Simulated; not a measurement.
# W: a two-dimensional strain map

Aim: for W, strain the cell in the xy plane and along z independently.

Program: an electronic-structure code. Level of theory: DFT r2SCAN, scalar-relativistic, plane waves, PAW. These are calculated values, not measurements.

1 further run of the same task is left out (set aside as unsound or not needed). Runs told in other sessions of the task aren't counted.

## Step 1: Starting point

The structure is cubic, space group Pm-3n (No. 223). The conventional cell has a = 5.053 Å, b = 5.053 Å, c = 5.053 Å, α = 90.00°, β = 90.00°, γ = 90.00°. W (site symmetry m-3) has 12 W at 2.82 Å in its first shell of neighbours. Around W (site symmetry -4m2) lie 6 W at 2.53 to 2.82 Å.

Structure file:

```xyz
8
Lattice="5.0530 0.0000 0.0000 0.0000 5.0530 0.0000 0.0000 0.0000 5.0530" Properties=species:S:1:pos:R:3 pbc="T T T"
W     0.0000    0.0000    0.0000
W     2.5265    2.5265    2.5265
W     0.0000    2.5265    1.2633
W     0.0000    2.5265    3.7898
W     1.2633    0.0000    2.5265
W     3.7898    0.0000    2.5265
W     2.5265    3.7898    0.0000
W     2.5265    1.2633    0.0000
```

It is the result of an earlier relaxation at this level (volume 16.13 Å³/atom; gap on the mesh: none (metal)).

## Step 2: The reference cell

Reference values: F = -83177.5318 eV; pressure 0.02 GPa; largest force 0.000 eV/Å; gap on the mesh none (metal). It was computed beforehand with the settings of the runs below.

## Step 3: The scan: a two-dimensional strain map

The cell is strained by p along both x and y and by q along z, with fractional coordinates fixed.

## Step 4: At p = -0.080, q = -0.080

Contents of input.yaml:

```yaml
crystal:
  lattice:
    - [4.6487894714, 0.0, 0.0]
    - [0.0, 4.6487894714, 0.0]
    - [0.0, 0.0, 4.6487894714]
  atoms:
    - { symbol: W, position: [0.0, 0.0, 0.0] }
    - { symbol: W, position: [0.5, 0.5, 0.5] }
    - { symbol: W, position: [0.0, 0.5, 0.25] }
    - { symbol: W, position: [0.0, 0.5, 0.75] }
    - { symbol: W, position: [0.25, 0.0, 0.5] }
    - { symbol: W, position: [0.75, 0.0, 0.5] }
    - { symbol: W, position: [0.5, 0.75, 0.0] }
    - { symbol: W, position: [0.5, 0.25, 0.0] }
basis:
  ecutwfc: 500
kpoints:
  mp_grid: { grid: [8, 8, 8] }
hamiltonian:
  xc: r2scan
scf:
  occupations: { method: gaussian, width: 0.15 }
output:
  forces: true
  stress: true
  eigenvalues: true
  write_density: true
  write_potential: true
  elf: true
  volumetric_format: npy
```

Run with:

```console
dft run input.yaml --threads 2 --pin off --max-ram 5120MiB --backend cpu --events-out ev --progress --plain --runs-dir out
```

The log of the run, cut to the lines that bear on the results:

```text
Warning: RAYON_NUM_THREADS=2 ignored (pool sized by the plan → 2); use --threads N
[...]
Pseudopotentials: kind: paw
Pseudopotential: W, paw, valence charge 14, recommended cutoff 500 eV (meta_gga), W.paw
Functional definition: r2SCAN
[...]
Crystal: 8 atoms, lattice volume = 100.466 Å³
Basis set: ecut = 500 eV, 2517 PW (Γ), exchange–correlation on 144×144×144 points (64 copies of the dense FFT grid, shifted against one another)
Bands: 68, of which v1, the nominal top of the filled ones, is band 56 counted from 1 (55 counted from 0)
Symmetry: 48 space group operations
Space group: Pm-3n (ITA 223), of the structure as read, at distance tolerance 4.6e-5 Å
k-points: 35 of 512
[...]
SCF iter   1: F=—  HF=-83167.643858 eV  |F-HF|=—  |Δ(HF+E_count)|=         —  Δρ=8.85e-3  dr2=5.48e-2  dr2_τ=9.27e-1  ethr=1.77e-3  ⟨swp⟩=5.4  Hψ=9011  notcnv=0
[...]
SCF iter   6: F=-83168.081027 eV  HF=-83168.081027 eV  |F-HF|=4.22e-8  |Δ(HF+E_count)|=   2.33e-7  Δρ=1.26e-5  dr2=6.43e-8  dr2_τ=2.18e-8  ethr=8.93e-11  ⟨swp⟩=13.4  Hψ=17171  notcnv=0
[...]
SCF converged after 6 iterations
Free energy (F): -83168.081027 eV
[...]
E sigma→0 (E₀):  -83168.065940 eV
Entropy (-TS):   -0.030173 eV (-3.772 meV/atom)
Fermi energy:    28.811101 eV
[...]
--- Forces (eV/Å), atoms counted from 1 ---
  atom   1  W      0.00000000     0.00000000     0.00000000
  atom   2  W      0.00000000    -0.00000000     0.00000000
  atom   3  W      0.00000000     0.00000000     0.00000000
  atom   4  W      0.00000000     0.00000000     0.00000000
  atom   5  W      0.00000000     0.00000000     0.00000000
  atom   6  W      0.00000000    -0.00000000     0.00000000
  atom   7  W     -0.00000000     0.00000000     0.00000000
  atom   8  W      0.00000000    -0.00000000     0.00000000
[...]
--- Stress (GPa, compression-positive) ---
      130.342409      -0.000000       0.000000
       -0.000000     130.342409       0.000000
        0.000000       0.000000     130.342409
  P = ⅓ Tr σ = 130.3424 GPa (1303.424 kbar)
--- Band table (eV; the first three rows and the last of 35) ---
[...]
```

It took 21 s on 2 threads of Arm Neoverse V1, shared host; peak memory 0.69 GiB.

Density in a lattice plane of the grid's cell (edges 4.65 and 4.65 Å, at 0.000 of the third edge), which holds W.

Ten even steps from ' ' (0.37 e/Å³) to '@' (5.43 e/Å³):
```
%%@@@@**::                              ::**@@@@
%%%%**--..                              ..--**%%
++==--..                                  ..--==
....                                          ..
                                                
          ......                  ......        
      ..--==++==::..          ..::==++==--..    
    ..--**%%@@%%**--..      ..--**%%@@%%**--..  
  ..::**@@@@%%@@@@**::..  ..::**@@@@%%@@@@**::..
  ..--##@@%%**%%@@##--..  ..--##@@%%**%%@@##--..
  ..::**@@@@%%@@@@**::..  ..::**@@@@%%@@@@**::..
    ..--**%%@@%%**--..      ..--**%%@@%%**--..  
      ..--==++==::..          ..::==++==--..    
          ......                  ......        
                                                
....                                          ..
++==--..                                  ..--==
%%%%**--..                              ..--**%%
%%@@@@**::                              ::**@@@@
**%%@@##--..                          ..--##@@%%
```
Columns run along the first of these edges and rows up along the second, over one cell in 24 and 20 even steps from the bottom left corner. Atoms in the plane (fractional): W at (0.00, 0.00), W at (0.25, 0.50), W at (0.75, 0.50).

ELF in the same plane.

Ten even steps from ' ' (0.00) to '@' (0.73):
```
::==%%@@**--==****++==========++****==--**@@%%==
%%@@@@##==--++****++==========++****++--==##@@@@
%%%%**==--==**####**++======++**####**==--==**%%
++==------++++******++++++++++******++++------==
====================++******++==================
**++==--====++==--::--==++==--::--==++====--==++
++++--==**%%%%%%**==----==----==**%%%%%%**==--++
====++##%%%%%%@@@@##==--==--==##@@@@%%%%%%##++==
====##@@%%==::++%%@@##======##@@%%++::==%%@@##==
==++##@@##..  ..##@@##++==++##@@##..  ..##@@##++
====##@@%%==::++%%@@##======##@@%%++::==%%@@##==
====++##%%%%%%@@@@##==--==--==##@@@@%%%%%%##++==
++++--==**%%%%%%**==----==----==**%%%%%%**==--++
**++==--====++==--::--==++==--::--==++====--==++
====================++******++==================
++==------++++******++++++++++******++++------==
%%%%**==--==**####**++======++**####**==--==**%%
%%@@@@##==--++****++==========++****++--==##@@@@
::==%%@@**--==****++==========++****==--**@@%%==
  ..##@@##====****++==========++****====##@@##..
```
Columns run along the first of these edges and rows up along the second, over one cell in 24 and 20 even steps from the bottom left corner. Atoms in the plane (fractional): W at (0.00, 0.00), W at (0.25, 0.50), W at (0.75, 0.50).

Both are smooth fields of the valence electrons: close to the nuclei they are not physical.

Maxima of ELF outside the ion cores: 0.54 between the atoms, 1.6 Å from W.

## Step 5: Point p = -0.080, q = 0.000

Edit input.yaml of step 4 so:

```diff
@@ -4,3 +4,3 @@
     - [0.0, 4.6487894714, 0.0]
-    - [0.0, 0.0, 4.6487894714]
+    - [0.0, 0.0, 5.0530320341]
   atoms:
@@ -26,5 +26 @@
   eigenvalues: true
-  write_density: true
-  write_potential: true
-  elf: true
-  volumetric_format: npy
```

Run with:

```console
dft run input.yaml --threads 2 --pin off --max-ram 5120MiB --backend cpu --events-out ev --progress --plain --runs-dir out
```

The log of the run, cut to the lines that bear on the results:

```text
Warning: RAYON_NUM_THREADS=2 ignored (pool sized by the plan → 2); use --threads N
[...]
[... 3 set-up lines as earlier in the session ...]
[...]
Crystal: 8 atoms, lattice volume = 109.202 Å³
Basis set: ecut = 500 eV, 2791 PW (Γ), exchange–correlation on 144×144×160 points (64 copies of the dense FFT grid, shifted against one another)
Bands: 68, of which v1, the nominal top of the filled ones, is band 56 counted from 1 (55 counted from 0)
Symmetry: 16 space group operations
Space group: P42/mmc (ITA 131), of the structure as read, at distance tolerance 4.8e-5 Å
k-points: 75 of 512
[...]
SCF iter   1: F=—  HF=-83172.097609 eV  |F-HF|=—  |Δ(HF+E_count)|=         —  Δρ=8.76e-3  dr2=7.79e-2  dr2_τ=6.98e-1  ethr=1.77e-3  ⟨swp⟩=4.8  Hψ=19029  notcnv=0
[...]
SCF iter   7: F=-83172.406363 eV  HF=-83172.406363 eV  |F-HF|=5.09e-9  |Δ(HF+E_count)|=   2.07e-8  Δρ=4.16e-6  dr2=1.72e-8  dr2_τ=4.10e-9  ethr=8.93e-11  ⟨swp⟩=10.3  Hψ=19713  notcnv=0
[...]
SCF converged after 7 iterations
Free energy (F): -83172.406363 eV
[...]
E sigma→0 (E₀):  -83172.389029 eV
Entropy (-TS):   -0.034667 eV (-4.333 meV/atom)
Fermi energy:    26.303513 eV
[...]
--- Forces (eV/Å), atoms counted from 1 ---
  atom   1  W      0.00000000     0.00000000     0.00000000
  atom   2  W      0.00000000     0.00000000     0.00000000
  atom   3  W      0.00000000     0.00000000     0.00000000
  atom   4  W      0.00000000     0.00000000     0.00000000
  atom   5  W     -0.29942417     0.00000000     0.00000000
  atom   6  W      0.29942417     0.00000000     0.00000000
  atom   7  W      0.00000000    -0.29942417     0.00000000
  atom   8  W      0.00000000     0.29942417     0.00000000
[...]
--- Stress (GPa, compression-positive) ---
       95.832510       0.000000       0.000000
        0.000000      95.832510       0.000000
        0.000000       0.000000      37.825919
  P = ⅓ Tr σ = 76.4970 GPa (764.970 kbar)
--- Band table (eV; the first three rows and the last of 75) ---
[...]
```

Wall time 36 s (2 threads of Arm Neoverse V1, shared host); peak memory 0.89 GiB.

## Step 6: At p = -0.080, q = 0.080

Edit input.yaml of step 5 so:

```diff
@@ -4,3 +4,3 @@
     - [0.0, 4.6487894714, 0.0]
-    - [0.0, 0.0, 5.0530320341]
+    - [0.0, 0.0, 5.4572745968]
   atoms:
```

Run with:

```console
dft run input.yaml --threads 2 --pin off --max-ram 5120MiB --backend cpu --events-out ev --progress --plain --runs-dir out
```

The log of the run, cut to the lines that bear on the results:

```text
Warning: RAYON_NUM_THREADS=2 ignored (pool sized by the plan → 2); use --threads N
[...]
[... 3 set-up lines as earlier in the session ...]
[...]
Crystal: 8 atoms, lattice volume = 117.938 Å³
Basis set: ecut = 500 eV, 3023 PW (Γ), exchange–correlation on 144×144×160 points (64 copies of the dense FFT grid, shifted against one another)
Bands: 68, of which v1, the nominal top of the filled ones, is band 56 counted from 1 (55 counted from 0)
[... 1 set-up line as earlier in the session ...]
Space group: P42/mmc (ITA 131), of the structure as read, at distance tolerance 4.9e-5 Å
k-points: 75 of 512
[...]
SCF iter   1: F=—  HF=-83172.905103 eV  |F-HF|=—  |Δ(HF+E_count)|=         —  Δρ=9.67e-3  dr2=1.50e-1  dr2_τ=5.60e-1  ethr=1.77e-3  ⟨swp⟩=4.6  Hψ=19000  notcnv=0
[...]
SCF iter   7: F=-83173.122670 eV  HF=-83173.122670 eV  |F-HF|=1.49e-8  |Δ(HF+E_count)|=   2.99e-8  Δρ=6.38e-6  dr2=5.42e-8  dr2_τ=8.55e-9  ethr=8.93e-11  ⟨swp⟩=10.5  Hψ=21997  notcnv=0
[...]
SCF converged after 7 iterations
Free energy (F): -83173.122670 eV
[...]
E sigma→0 (E₀):  -83173.101017 eV
Entropy (-TS):   -0.043306 eV (-5.413 meV/atom)
Fermi energy:    24.120886 eV
[...]
--- Forces (eV/Å), atoms counted from 1 ---
  atom   1  W      0.00000000    -0.00000000     0.00000000
  atom   2  W     -0.00000000     0.00000000     0.00000000
  atom   3  W      0.00000000     0.00000000     0.00000000
  atom   4  W      0.00000000     0.00000000     0.00000000
  atom   5  W     -0.59937636     0.00000000     0.00000000
  atom   6  W      0.59937636     0.00000000     0.00000000
  atom   7  W      0.00000000    -0.59937636     0.00000000
  atom   8  W      0.00000000     0.59937636     0.00000000
[...]
--- Stress (GPa, compression-positive) ---
       66.627181       0.000000       0.000000
        0.000000      66.627181       0.000000
        0.000000       0.000000      -5.567447
  P = ⅓ Tr σ = 42.5623 GPa (425.623 kbar)
--- Band table (eV; the first three rows and the last of 75) ---
[...]
```

Wall time 37 s (2 threads of Arm Neoverse V1, shared host); peak memory 0.92 GiB.

(Continued in part 2 of 2.)
